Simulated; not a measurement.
**MoN2 (singlet): the correlation ladder at a displaced geometry (v2), def2-SVP**

How much of the correlation energy of MoN2 (singlet) does each wave-function method recover here?

Computed with an electronic-structure code, Gaussian basis. Level: def2-SVP, core rule «outside noble gas», up to 6 orbitals frozen.

Plan: UHF; CCSD(T) on RHF; CISD; CCSDT(Q) on RHF; CASSCF and NEVPT2, 8 electrons in 8 orbitals.

17 further runs of the same task are left out: 10 that didn't finish, 7 set aside as unsound or not needed. Runs told in other sessions of the task aren't counted.

### Step 1. The geometry

The geometry is a PBE0/def2-TZVP stationary point (not a proven minimum) with its atoms shifted at random (size 0.100 Å). No spin-orbit coupling is included. Elements past krypton take def2 core potentials.

3 atoms, charge 0, spin multiplicity 1.

Atoms are counted from 1 here; the program's logs count them from 0.

Bond lengths: Mo1–N2 1.877 Å, N2–N3 1.145 Å. Angles: Mo1–N2–N3 166.6°.

In the tables R marks a restricted determinant and U an unrestricted one; 'frontier' is the active space of 8 electrons in 8 orbitals; energies count from the table's Hartree-Fock row.

### Step 2. UHF

in.yaml

```yaml
crystal:
  periodic: [false, false, false]
  atoms:
    - {symbol: Mo, position_ang: [0.084376, -0.006718, 1.622743]}
    - {symbol: N, position_ang: [-0.080498, 0.077914, -0.245025]}
    - {symbol: N, position_ang: [-0.003878, -0.071197, -1.377718]}
basis:
  gaussian: {orbitals: def2-SVP}
magnetization: {spin_polarized: true, initial_magnetization: 0}
hamiltonian: {xc: hf}
output: {orbitals: {seedname: orbitals}}
```

Launch:

```
$ dft run in.yaml --threads 1 --pin off --events-out ev --progress --plain --max-ram 2393MiB
```

The program printed:

```text
Functional definition: HF
  name "HF"
  cite "Fock, Z. Phys. 61, 126 (1930) doi:10.1007/BF01340294"
  parent pbe
  exchange = exact_x
  correlation = 0
611 factors; integrals over basis functions are off by at most 1.4e-3 eV
mean field evaluation 1: about -4785.4510 eV, gradient 3.2e1 eV
mean field evaluation 2: about -4785.6674 eV, gradient 3.2e1 eV
mean field evaluation 4: about -4792.6024 eV, gradient 6.4e0 eV
mean field evaluation 8: about -4793.0343 eV, gradient 3.5e-1 eV
mean field evaluation 16: about -4793.0403 eV, gradient 3.7e-2 eV
mean field evaluation 32: about -4793.6549 eV, gradient 8.8e-1 eV
mean field evaluation 64: about -4795.0682 eV, gradient 1.0e0 eV
mean field evaluation 96: about -4794.4381 eV, gradient 1.7e0 eV
mean field evaluation 128: about -4683.1589 eV, gradient 1.5e2 eV
mean field evaluation 160: about -4794.3829 eV, gradient 2.3e-1 eV
mean field evaluation 192: about -4784.4271 eV, gradient 3.2e1 eV
mean field evaluation 224: about -4795.0458 eV, gradient 5.2e-1 eV
mean field evaluation 256: about -4795.3806 eV, gradient 7.5e-2 eV
mean field evaluation 288: about -4795.3968 eV, gradient 2.8e-3 eV
mean field evaluation 320: about -4795.3956 eV, gradient 2.6e-1 eV
mean field evaluation 352: about -4795.0411 eV, gradient 3.3e-1 eV
mean field evaluation 384: about -4795.4019 eV, gradient 3.7e-2 eV
mean field evaluation 416: about -4792.8182 eV, gradient 1.5e1 eV
mean field evaluation 448: about -4795.3466 eV, gradient 3.9e-1 eV
mean field evaluation 480: about -4794.8713 eV, gradient 1.8e0 eV
mean field evaluation 512: about -4793.6971 eV, gradient 1.2e1 eV
mean field evaluation 544: about -4795.4091 eV, gradient 1.5e-2 eV
mean field evaluation 576: about -4784.1752 eV, gradient 3.2e1 eV
mean field evaluation 608: about -4795.4087 eV, gradient 2.5e-2 eV
mean field evaluation 640: about -4795.4066 eV, gradient 5.2e-2 eV
mean field evaluation 672: about -4795.4082 eV, gradient 3.9e-2 eV
mean field evaluation 704: about -4795.2395 eV, gradient 3.5e0 eV
mean field evaluation 736: about -4795.3021 eV, gradient 2.1e-1 eV
mean field evaluation 768: about -4795.2926 eV, gradient 2.0e-1 eV
mean field evaluation 800: about -4794.6532 eV, gradient 5.2e-1 eV
mean field evaluation 832: about -4794.8362 eV, gradient 6.7e-1 eV
mean field evaluation 864: about -4795.3889 eV, gradient 1.6e-1 eV
mean field evaluation 896: about -4795.3772 eV, gradient 7.8e-2 eV
mean field evaluation 928: about -4795.0496 eV, gradient 4.0e-1 eV
mean field evaluation 960: about -4794.8934 eV, gradient 8.5e-1 eV
mean field evaluation 992: about -4794.7591 eV, gradient 1.4e0 eV
mean field evaluation 1024: about -4793.6501 eV, gradient 1.1e1 eV
mean field evaluation 1056: about -4794.9825 eV, gradient 1.7e0 eV
mean field evaluation 1088: about -4795.0880 eV, gradient 3.2e-1 eV
mean field evaluation 1120: about -4794.9160 eV, gradient 2.9e-1 eV
mean field evaluation 1152: about -4794.5619 eV, gradient 3.0e0 eV
mean field evaluation 1184: about -4792.5592 eV, gradient 1.4e1 eV
mean field evaluation 1216: about -4794.7790 eV, gradient 6.5e-1 eV
mean field evaluation 1248: about -4794.2853 eV, gradient 1.6e0 eV
mean field evaluation 1280: about -4795.2002 eV, gradient 4.1e-1 eV
mean field evaluation 1312: about -4793.6289 eV, gradient 1.6e1 eV
mean field evaluation 1344: about -4794.0194 eV, gradient 4.3e-1 eV
mean field evaluation 1376: about -4793.7076 eV, gradient 1.7e0 eV
mean field evaluation 1408: about -4795.0797 eV, gradient 2.8e-1 eV
mean field evaluation 1440: about -4793.5590 eV, gradient 7.7e0 eV
mean field evaluation 1472: about -4793.8725 eV, gradient 3.2e-1 eV
mean field evaluation 1504: about -4794.5770 eV, gradient 1.6e0 eV
mean field evaluation 1536: about -4795.3828 eV, gradient 5.2e-2 eV
mean field evaluation 1568: about -4793.0322 eV, gradient 7.0e-1 eV
mean field evaluation 1600: about -4792.8680 eV, gradient 4.9e0 eV
mean field evaluation 1632: about -4795.4046 eV, gradient 6.7e-3 eV
mean field evaluation 1664: about -4795.3807 eV, gradient 1.2e-1 eV
mean field evaluation 1696: about -4784.9727 eV, gradient 3.1e1 eV
mean field evaluation 1728: about -4792.3545 eV, gradient 7.9e0 eV
mean field evaluation 1760: about -4794.7252 eV, gradient 1.7e0 eV
mean field evaluation 1792: about -4795.3881 eV, gradient 1.6e0 eV
mean field evaluation 1824: about -4787.8043 eV, gradient 2.0e1 eV
mean field evaluation 1856: about -4794.7685 eV, gradient 5.0e0 eV
mean field -4795.40925797 eV, -176.2280397852 hartree, gradient 5.3e-6 eV, S^2 3.078256; 22 other end points of the search recorded, 0 dependent functions left out
reference -4795.40925797 eV, -176.2280397852 hartree; 14, 14 occupied and 45, 45 virtual orbitals, 611 factors
Total energy: -4795.40925797 eV, -176.2280397852 hartree
```

Wall time 29 s (1 thread of Arm Neoverse V1, shared host).

From the report: ⟨S²⟩ of the determinant 3.078 (pure singlet: 0.00). The determinant of HF (⟨S²⟩ 3.08) is far from a pure spin state, so its energy mixes those of several spin states; that is harmless only where they are near-degenerate.

The unrestricted solution breaks the spin symmetry, so the restricted determinant is unstable here.

### Step 3. CCSD(T) on RHF

in.yaml, as its differences from that of step 2:

```diff
@@ -8,4 +8,4 @@
   gaussian: {orbitals: def2-SVP}
-magnetization: {spin_polarized: true, initial_magnetization: 0}
-hamiltonian: {xc: hf}
-output: {orbitals: {seedname: orbitals}}
+magnetization: {spin_polarized: false}
+correlation: {method: ccsd_t, electrons: outside_noble_gas}
+output: {forces: true}
```

Same command.

The program printed:

```text
Functional definition: HF
  name "HF"
  cite "Fock, Z. Phys. 61, 126 (1930) doi:10.1007/BF01340294"
  parent pbe
  exchange = exact_x
  correlation = 0
611 factors; integrals over basis functions are off by at most 1.4e-3 eV
mean field evaluation 1: about -4785.5455 eV, gradient 4.6e1 eV
mean field evaluation 2: about -4785.5558 eV, gradient 4.6e1 eV
mean field evaluation 4: about -4792.6045 eV, gradient 9.1e0 eV
mean field evaluation 8: about -4793.0349 eV, gradient 4.6e-1 eV
mean field evaluation 16: about -4793.0404 eV, gradient 5.3e-2 eV
mean field evaluation 32: about -4792.9948 eV, gradient 1.9e0 eV
mean field evaluation 64: about -4793.0402 eV, gradient 2.9e-4 eV
mean field evaluation 96: about -4793.5583 eV, gradient 1.1e-2 eV
mean field evaluation 128: about -4793.4315 eV, gradient 6.5e-1 eV
mean field evaluation 160: about -4793.5406 eV, gradient 8.5e-1 eV
mean field evaluation 192: about -4793.5579 eV, gradient 2.7e-2 eV
mean field evaluation 224: about -4793.5570 eV, gradient 1.2e-1 eV
mean field evaluation 256: about -4793.5428 eV, gradient 1.7e0 eV
mean field evaluation 288: about -4793.5579 eV, gradient 2.6e-1 eV
mean field evaluation 320: about -4793.4255 eV, gradient 8.8e-1 eV
mean field evaluation 352: about -4791.6985 eV, gradient 6.3e0 eV
mean field evaluation 384: about -4793.5562 eV, gradient 3.1e-3 eV
mean field evaluation 416: about -4793.3925 eV, gradient 6.6e-1 eV
mean field evaluation 448: about -4793.4798 eV, gradient 2.2e0 eV
mean field evaluation 480: about -4793.4213 eV, gradient 1.4e0 eV
mean field evaluation 512: about -4791.5472 eV, gradient 2.6e0 eV
mean field evaluation 544: about -4787.0657 eV, gradient 2.8e1 eV
mean field evaluation 576: about -4786.9212 eV, gradient 9.2e0 eV
mean field evaluation 608: about -4792.3288 eV, gradient 2.2e0 eV
mean field evaluation 640: about -4793.1800 eV, gradient 3.4e-1 eV
mean field evaluation 672: about -4793.1014 eV, gradient 1.2e0 eV
mean field evaluation 704: about -4793.0202 eV, gradient 2.3e-2 eV
mean field evaluation 736: about -4793.4959 eV, gradient 1.0e-1 eV
mean field evaluation 768: about -4793.4876 eV, gradient 3.0e0 eV
mean field evaluation 800: about -4793.1161 eV, gradient 1.7e-4 eV
mean field evaluation 832: about -4793.4722 eV, gradient 2.9e-1 eV
mean field evaluation 864: about -4793.5562 eV, gradient 1.8e-4 eV
mean field evaluation 896: about -4786.1499 eV, gradient 2.1e1 eV
mean field evaluation 928: about -4793.0600 eV, gradient 4.0e0 eV
mean field evaluation 960: about -4792.9473 eV, gradient 3.7e0 eV
mean field evaluation 992: about -4793.0202 eV, gradient 8.0e-3 eV
mean field evaluation 1024: about -4793.1161 eV, gradient 1.4e-3 eV
mean field evaluation 1056: about -4793.3449 eV, gradient 5.7e-1 eV
mean field evaluation 1088: about -4793.4393 eV, gradient 2.5e0 eV
mean field evaluation 1120: about -4791.5278 eV, gradient 2.0e0 eV
mean field evaluation 1152: about -4786.5862 eV, gradient 3.1e1 eV
mean field evaluation 1184: about -4788.4607 eV, gradient 2.0e-1 eV
mean field evaluation 1216: about -4780.7065 eV, gradient 5.4e1 eV
mean field evaluation 1248: about -4787.4804 eV, gradient 8.8e-3 eV
mean field evaluation 1280: about -4781.3853 eV, gradient 3.0e1 eV
mean field evaluation 1312: about -4793.3746 eV, gradient 5.5e-1 eV
mean field evaluation 1344: about -4793.4666 eV, gradient 9.6e-1 eV
mean field evaluation 1376: about -4793.4837 eV, gradient 5.3e-1 eV
mean field evaluation 1408: about -4793.0752 eV, gradient 3.9e-1 eV
mean field evaluation 1440: about -4792.9688 eV, gradient 3.4e0 eV
mean field evaluation 1472: about -4793.0903 eV, gradient 2.2e0 eV
mean field evaluation 1504: about -4792.6516 eV, gradient 3.7e0 eV
mean field evaluation 1536: about -4781.9568 eV, gradient 4.0e1 eV
mean field evaluation 1568: about -4791.2380 eV, gradient 2.3e0 eV
mean field evaluation 1600: about -4786.4516 eV, gradient 1.7e1 eV
mean field evaluation 1632: about -4793.5583 eV, gradient 3.6e-3 eV
mean field evaluation 1664: about -4787.7595 eV, gradient 1.6e1 eV
mean field evaluation 1696: about -4789.1694 eV, gradient 1.2e1 eV
mean field evaluation 1728: about -4787.4804 eV, gradient 1.1e-3 eV
mean field evaluation 1760: about -4792.9508 eV, gradient 2.2e0 eV
mean field evaluation 1792: about -4793.2002 eV, gradient 3.7e-1 eV
mean field evaluation 1824: about -4793.1043 eV, gradient 5.4e-4 eV
mean field evaluation 1856: about -4793.1848 eV, gradient 6.3e-1 eV
mean field evaluation 1888: about -4784.6780 eV, gradient 2.8e1 eV
mean field evaluation 1920: about -4793.4441 eV, gradient 2.3e0 eV
mean field evaluation 1952: about -4793.1826 eV, gradient 1.6e0 eV
mean field evaluation 1984: about -4790.2650 eV, gradient 8.9e0 eV
mean field evaluation 2016: about -4791.7786 eV, gradient 1.2e1 eV
mean field evaluation 2048: about -4792.6887 eV, gradient 1.1e1 eV
mean field evaluation 2080: about -4792.8751 eV, gradient 3.7e0 eV
mean field evaluation 2112: about -4787.8989 eV, gradient 3.7e0 eV
mean field evaluation 2144: about -4788.9190 eV, gradient 2.5e1 eV
mean field evaluation 2176: about -4787.0353 eV, gradient 2.1e1 eV
mean field evaluation 2208: about -4793.1263 eV, gradient 1.8e-1 eV
mean field evaluation 2240: about -4793.4615 eV, gradient 8.5e-2 eV
mean field evaluation 2272: about -4793.5212 eV, gradient 2.6e-1 eV
mean field evaluation 2304: about -4787.2676 eV, gradient 7.5e-1 eV
mean field evaluation 2336: about -4791.4661 eV, gradient 2.0e0 eV
mean field evaluation 2368: about -4793.5469 eV, gradient 7.7e-2 eV
mean field -4793.55829340 eV, -176.1600180920 hartree, gradient 5.4e-6 eV, S^2 0.000000; 25 other end points of the search recorded, 0 dependent functions left out; unrestricted orbitals would lower it
mean field evaluation 2400: about -4795.3756 eV, gradient 5.2e-1 eV
mean field evaluation 2432: about -4793.3300 eV, gradient 1.2e0 eV
mean field evaluation 2464: about -4793.5570 eV, gradient 9.8e-2 eV
mean field evaluation 2496: about -4793.5583 eV, gradient 2.7e-2 eV
mean field evaluation 2528: about -4793.0404 eV, gradient 3.8e-2 eV
mean field evaluation 2560: about -4795.4039 eV, gradient 2.0e-2 eV
mean field evaluation 2592: about -4795.3964 eV, gradient 5.9e-3 eV
mean field evaluation 2624: about -4679.7542 eV, gradient 1.6e2 eV
mean field evaluation 2656: about -4794.3730 eV, gradient 4.4e-1 eV
mean field evaluation 2688: about -4792.0611 eV, gradient 7.7e0 eV
mean field evaluation 2720: about -4789.5896 eV, gradient 2.1e1 eV
mean field evaluation 2752: about -4795.2505 eV, gradient 1.4e0 eV
mean field evaluation 2784: about -4795.3964 eV, gradient 1.1e-3 eV
mean field evaluation 2816: about -4555.9832 eV, gradient 1.8e2 eV
mean field evaluation 2848: about -4779.2080 eV, gradient 4.2e1 eV
mean field evaluation 2880: about -4795.1063 eV, gradient 3.7e-1 eV
mean field evaluation 2912: about -4710.7992 eV, gradient 8.9e1 eV
mean field evaluation 2944: about -4795.4038 eV, gradient 1.8e-2 eV
mean field evaluation 2976: about -4790.6770 eV, gradient 3.1e0 eV
mean field evaluation 3008: about -4793.2536 eV, gradient 1.4e0 eV
mean field evaluation 3040: about -4791.6824 eV, gradient 1.6e1 eV
mean field evaluation 3072: about -4795.3642 eV, gradient 3.7e-1 eV
mean field evaluation 3104: about -4795.2421 eV, gradient 3.5e0 eV
mean field evaluation 3136: about -4794.6975 eV, gradient 3.0e0 eV
mean field evaluation 3168: about -4795.0629 eV, gradient 7.1e-1 eV
mean field evaluation 3200: about -4795.4024 eV, gradient 6.2e-2 eV
mean field evaluation 3232: about -4795.3870 eV, gradient 1.0e-1 eV
mean field evaluation 3264: about -4795.4034 eV, gradient 7.2e-2 eV
mean field evaluation 3296: about -4795.4043 eV, gradient 1.4e-2 eV
mean field evaluation 3328: about -4792.0627 eV, gradient 1.4e1 eV
mean field evaluation 3360: about -4795.1542 eV, gradient 1.0e0 eV
mean field evaluation 3392: about -4795.1624 eV, gradient 7.3e-1 eV
mean field evaluation 3424: about -4793.5475 eV, gradient 1.0e0 eV
mean field evaluation 3456: about -4793.5307 eV, gradient 2.2e0 eV
mean field evaluation 3488: about -4793.5562 eV, gradient 4.8e-4 eV
determinant -4793.55829340 eV, -176.1600180920 hartree, with singles and doubles -4806.25167556 eV, -176.6264912825 hartree
determinant -4793.55622967 eV, -176.1599422514 hartree, with singles and doubles -4806.24965917 eV, -176.6264171814 hartree
determinant -4793.44827376 eV, -176.1559749446 hartree, with singles and doubles -4806.06780677 eV, -176.6197342291 hartree
determinant -4793.23912764 eV, -176.1482889665 hartree, with singles and doubles -4805.95210913 eV, -176.6154824193 hartree
determinant -4793.19120492 eV, -176.1465278390 hartree, with singles and doubles -4805.90916338 eV, -176.6139041921 hartree
determinant -4793.11611804 eV, -176.1437684470 hartree, with singles and doubles -4805.72974844 eV, -176.6073108146 hartree
determinant -4793.10429722 eV, -176.1433340400 hartree, with singles and doubles -4805.75952194 eV, -176.6084049705 hartree
determinant -4793.04020298 eV, -176.1409786202 hartree, with singles and doubles -4806.04519681 eV, -176.6189033283 hartree
determinant -4793.02021157 eV, -176.1402439493 hartree, with singles and doubles -4805.61302539 eV, -176.6030213214 hartree
determinant -4793.55829340 eV, -176.1600180920 hartree, with singles and doubles -4806.25891323 eV, -176.6267572619 hartree
determinant -4793.55622967 eV, -176.1599422514 hartree, with singles and doubles -4806.25684506 eV, -176.6266812580 hartree
determinant -4793.44827376 eV, -176.1559749446 hartree, with singles and doubles -4806.09540589 eV, -176.6207484778 hartree
determinant -4793.23912764 eV, -176.1482889665 hartree, with singles and doubles -4805.93498788 eV, -176.6148532247 hartree
determinant -4793.19120492 eV, -176.1465278390 hartree, with singles and doubles -4805.93733248 eV, -176.6149393873 hartree
determinant -4793.11611804 eV, -176.1437684470 hartree, with singles and doubles -4805.74231963 eV, -176.6077727973 hartree
determinant -4793.10429722 eV, -176.1433340400 hartree, with singles and doubles -4805.74629406 eV, -176.6079188550 hartree
determinant -4793.04020298 eV, -176.1409786202 hartree, with singles and doubles -4806.05787660 eV, -176.6193693022 hartree
mean field evaluation 3520: about -4793.5583 eV, gradient 2.1e-2 eV
unrestricted determinant -4795.40925797 eV, -176.2280397852 hartree, S^2 3.0782
6 core orbitals not correlated: weight in the atoms' cores, before any rotation towards them, 0.993 or more for the frozen orbitals, at most 0.004 for the correlated occupied ones
reference -4793.55829340 eV, -176.1600180920 hartree; 8, 8 occupied and 45, 45 virtual orbitals, 611 factors
second order -12.50195880 eV of doubles, -0.00000000 eV of singles
cycle   1  -12.70061778 eV  change    2.0e-6 eV  update   6.2e-6
cycle   2  -12.70062147 eV  change   -3.7e-6 eV  update   5.3e-6
cycle   3  -12.70061951 eV  change    2.0e-6 eV  update   5.0e-6
cycle   4  -12.70061777 eV  change    1.7e-6 eV  update   3.7e-6
cycle   5  -12.70061650 eV  change    1.3e-6 eV  update   2.8e-6
cycle   6  -12.70061954 eV  change   -3.0e-6 eV  update   2.1e-6
cycle   7  -12.70062064 eV  change   -1.1e-6 eV  update   1.8e-6
cycle   8  -12.70061985 eV  change    7.9e-7 eV  update   1.4e-6
cycle   9  -12.70061920 eV  change    6.6e-7 eV  update   1.1e-6
cycle  10  -12.70061894 eV  change    2.6e-7 eV  update   9.7e-7
cycle  11  -12.70061904 eV  change   -1.0e-7 eV  update   8.6e-7
cycle  12  -12.70061905 eV  change   -1.2e-8 eV  update   7.8e-7
cycle  13  -12.70061929 eV  change   -2.4e-7 eV  update   6.7e-7
cycle  14  -12.70061972 eV  change   -4.3e-7 eV  update   5.9e-7
cycle  15  -12.70061956 eV  change    1.5e-7 eV  update   4.9e-7
cycle  16  -12.70061961 eV  change   -4.5e-8 eV  update   4.0e-7
cycle  17  -12.70061958 eV  change    3.1e-8 eV  update   3.3e-7
cycle  18  -12.70061933 eV  change    2.5e-7 eV  update   2.7e-7
cycle  19  -12.70061930 eV  change    3.2e-8 eV  update   2.2e-7
cycle  20  -12.70061920 eV  change    9.5e-8 eV  update   1.8e-7
cycle  21  -12.70061919 eV  change    6.5e-9 eV  update   1.6e-7
cycle  22  -12.70061925 eV  change   -5.9e-8 eV  update   1.3e-7
cycle  23  -12.70061927 eV  change   -2.1e-8 eV  update   1.0e-7
cycle  24  -12.70061919 eV  change    8.2e-8 eV  update   1.1e-7
cycle  25  -12.70061915 eV  change    3.7e-8 eV  update   8.8e-8
cycle  26  -12.70061915 eV  change    8.5e-9 eV  update   7.7e-8
cycle  27  -12.70061914 eV  change    6.1e-9 eV  update   7.2e-8
cycle   1  -12.70061983 eV  update   2.7e-7
cycle   2  -12.70061971 eV  change    1.2e-7 eV  update   1.6e-7
cycle   3  -12.70061989 eV  change   -1.8e-7 eV  update   1.1e-7
cycle   4  -12.70061992 eV  change   -3.3e-8 eV  update   7.3e-8
cycle   5  -12.70061993 eV  change   -9.9e-9 eV  update   4.2e-8
cycle   6  -12.70061993 eV  change    4.3e-9 eV  update   2.9e-8
cycle   7  -12.70061993 eV  change   -4.2e-9 eV  update   2.3e-8
cycle   8  -12.70061993 eV  change    1.3e-9 eV  update   2.1e-8
cycle   9  -12.70061994 eV  change   -4.6e-9 eV  update   1.7e-8
cycle  10  -12.70061994 eV  change   -3.7e-9 eV  update   1.4e-8
cycle  11  -12.70061994 eV  change   2.8e-10 eV  update   1.1e-8
cycle  12  -12.70061994 eV  change   -2.3e-9 eV  update   8.8e-9
cycle  13  -12.70061994 eV  change    3.8e-9 eV  update   7.1e-9
cycle  14  -12.70061994 eV  change   -2.1e-9 eV  update   6.1e-9
cycle  15  -12.70061994 eV  change    1.8e-9 eV  update   5.2e-9
cycle  16  -12.70061994 eV  change   1.9e-10 eV  update   4.5e-9
cycle  17  -12.70061994 eV  change    1.0e-9 eV  update   4.0e-9
cycle  18  -12.70061994 eV  change   3.5e-10 eV  update   3.3e-9
cycle  19  -12.70061994 eV  change   2.2e-10 eV  update   2.8e-9
cycle  20  -12.70061994 eV  change  -3.9e-10 eV  update   2.0e-9
cycle  21  -12.70061994 eV  change  -5.6e-10 eV  update   1.8e-9
perturbative correction -0.84615824 eV, -0.0310957418 hartree
WARN: the results are in doubt because among natural orbitals full CI differs from the method by -0.085 eV
the calculation of the forces begins
Total energy: -4807.10507158 eV, -176.6578530078 hartree
Atom 0 at     0.084376    -0.006718     1.622743 Å, force    -0.083030     0.155389     1.114532 eV/Å
Atom 1 at    -0.080498     0.077914    -0.245025 Å, force     0.388549    -0.507302    -1.208779 eV/Å
Atom 2 at    -0.003878    -0.071197    -1.377718 Å, force    -0.305519     0.351913     0.094248 eV/Å
Dipole moment:     0.039179    -0.018638     0.470685 e Å
In doubt: among natural orbitals full CI differs from the method by -0.085 eV
```

It took 97 s on 1 thread of Arm Neoverse V1, shared host.

From the report: correlation -13.5468 eV; T1 0.046; largest double amplitude 0.10. The program marks this result as in doubt; its last lines say why.

(Continued in part 2 of 2.)
